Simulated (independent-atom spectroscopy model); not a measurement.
**Characterising Ba3Cr2O8 on paper**

Ahead of a measurement on Ba3Cr2O8, estimate its photoelectron survey, its attenuation of X-rays, its fluorescence spectrum and its X-ray refractive index.

The numbers are computed with independent-atom spectroscopy model (version 2): independent atoms, textbook formulas over atomic cross sections; no chemical shifts or fine structure; level and line energies, yields and scattering factors come from tables.

### Step 1. What is given

| Property | Result |
| --- | --- |
| formula | Ba3Cr2O8 |
| density | 5.227 g/cm³ (from a deposited cell) |
| molar mass | 643.97 g/mol |
| atoms per volume | 63.5 per nm³ |

| element | atoms (%) | mass (%) |
| --- | --- | --- |
| Ba | 23.1 | 64.0 |
| Cr | 15.4 | 16.1 |
| O | 61.5 | 19.9 |

### Step 2. Photoelectron survey

Model: photoelectron survey: area = atoms x Dirac-Hartree-Slater cross section x dipole angular factor (unpolarised) x TPP-2M path with the stated gap; tabulated elemental binding energies, no chemical shifts, flat transmission; full shells over 14 eV, above 150 eV kinetic energy and 1 percent.

The inputs of this calculation:

```json
{
  "elements": ["Ba", "Cr", "O"],
  "counts": [3, 2, 8],
  "density": 5.227,
  "photon_energy": 5414.7,
  "source_analyser_angle": 54.7,
  "valence_electrons": 66,
  "tpp_gap_parameter": 0.0
}
```

Units: density in g/cm³, photon_energy in eV, source_analyser_angle in degrees, tpp_gap_parameter in eV.

### Step 3. How far X-rays get

Model: mass attenuation by the mixture rule over the Elam, Ravel and Sieber tables (photoabsorption, coherent and incoherent scattering); narrow-beam half-value layer.

The inputs of this calculation:

```json
{
  "elements": ["Ba", "Cr", "O"],
  "counts": [3, 2, 8],
  "density": 5.227,
  "photon_energy": [1.83, 30, 100, 113.0, 122.1, 140.5, 169.0, 200, 356, 661.7]
}
```

Units: density in g/cm³, photon_energy in keV.

### Step 4. Fluorescence lines

Model: primary fluorescence of a thick sample under monochromatic X-rays (Sherman equation, cascade cross sections of xraylib); no secondary enhancement or detector response; lines over 1 keV and 0.3 percent, close pairs merged; depth is the 1/e depth of the way in and out.

The inputs of this calculation:

```json
{
  "elements": ["Ba", "Cr", "O"],
  "counts": [3, 2, 8],
  "density": 5.227,
  "photon_energy": 59.54,
  "incidence_angle": 45,
  "take_off_angle": 45
}
```

Units: density in g/cm³, photon_energy in keV, incidence_angle in degrees, take_off_angle in degrees.

### Step 5. X-ray refractive index

Model: refractive index n = 1 - delta + i beta from Henke atomic scattering factors, independent atoms (rough under about 100 eV); 1/e length of the intensity, critical angle sqrt(2 delta) where beta is under 0.3 delta.

The inputs of this calculation:

```json
{
  "elements": ["Ba", "Cr", "O"],
  "counts": [3, 2, 8],
  "density": 5.227,
  "photon_energy": [145.0, 183.3, 266.0, 929.7, 1486.7, 4510.8, 6970.0, 7090.0, 9251.7, 12398.4]
}
```

Units: density in g/cm³, photon_energy in eV.

What does the calculation give? Wanted: strongest photoelectron peak; strongest fluorescence line; depth of that line.

The runs gave:

```
                               quantity                 value
           strongest photoelectron peak     Ba 3p3/2, 1063 eV
half-value layer at 1.830 and 661.7 keV  5.87e-04 and 17.3 mm
            strongest fluorescence line     Ba Kα1, 32.19 keV
                     depth of that line                113 μm
                       δ, β at 12398 eV    6.17e-06, 3.41e-07
                 1/e length at 12398 eV               23.3 μm
                   critical angle there                0.201°
```

In words: The strongest feature of the survey is Ba 3p3/2 at 1063 eV. With 23 % of the atoms, Ba carries 85 % of the listed signal. The 2s peaks of N, O and F are left out. At this photon energy non-dipole terms, left out here, change the areas. Compton scattering overtakes photoabsorption between 200.0 and 356.0 keV. The strongest feature of the fluorescence is Ba Kα1 at 32.19 keV. With 23 % of the atoms, Ba carries 100 % of the listed signal. Cr and O show nothing within the model's range and threshold. β rises between 4511 and 6970 eV, so an absorption edge lies between them. Independent atoms give no chemical shifts, near-edge structure or detector effects.
